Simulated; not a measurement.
Crystal: MoRu.

```
Ru Mo
1.0
     2.77741    0.00000    0.00000
    -1.38871    2.40531    0.00000
     0.00000    0.00000    4.46371
Ru Mo
1 1
Direct
  0.33333 0.66667 0.50000
  0.66667 0.33333 0.00000
```

The cell comes from a database or a generator and needn't be the stable form of this composition.

- Program: an electronic-structure code
- Task: relaxation of cell and atoms
- Functional: HSE03
- Potentials or basis: built-in PAW
- Cutoff: 420 eV (not typed: the program's choice for these potentials)
- k mesh: 6 × 6 × 3
- Occupations: fermi-dirac, width 0.05 eV
- Spin: no spin polarisation

At the start: volume 14.91 Å³/atom.

Task: How do energy, volume and symmetry change on relaxing?

Result: It ends after 5 steps and the volume is 14.24 Å³/atom (-4.5 %); space group P-6m2 (No. 187, to 0.05 Å).

Step by step:
| step | energy change (eV) | largest force (eV/Å) | volume (Å³) |
| --- | --- | --- | --- |
| 1 | 0.0000 | 0.0000 | 29.82 |
| 2 | -0.0684 | 0.0000 | 28.64 |
| 3 | -0.0708 | 0.0000 | 28.41 |
| 4 | -0.0711 | 0.0000 | 28.47 |
| 5 | -0.0706 | 0.0000 | 28.47 |

Final structure:
```yaml
crystal:
  lattice:
    - [2.71377, 0.00000, 0.00000]
    - [-1.35689, 2.35020, 0.00000]
    - [0.00000, 0.00000, 4.46457]
  atoms:
    - { symbol: Ru, position: [0.33333, 0.66667, 0.50000] }
    - { symbol: Mo, position: [0.66667, 0.33333, 0.00000] }
```

Caveat: the k mesh is coarse (spacing up to 0.47 Å⁻¹), so the values aren't converged, least of all with exact exchange; the plane-wave basis is chosen anew once the cell has moved, so the energies of steps on either side of that aren't comparable; the PAW data sets come from PBE, with cores solved anew for the run's functional, which leaves a small shift of forces and pressure.

Cost: the HSE03 cell relaxation behind this (2 atoms in its input) took 52 s (wall time) on one NVIDIA H100 GPU, with 2 threads of AMD EPYC 7R13 (Zen 3). The host was shared, so the time is rough. The program was a development build.
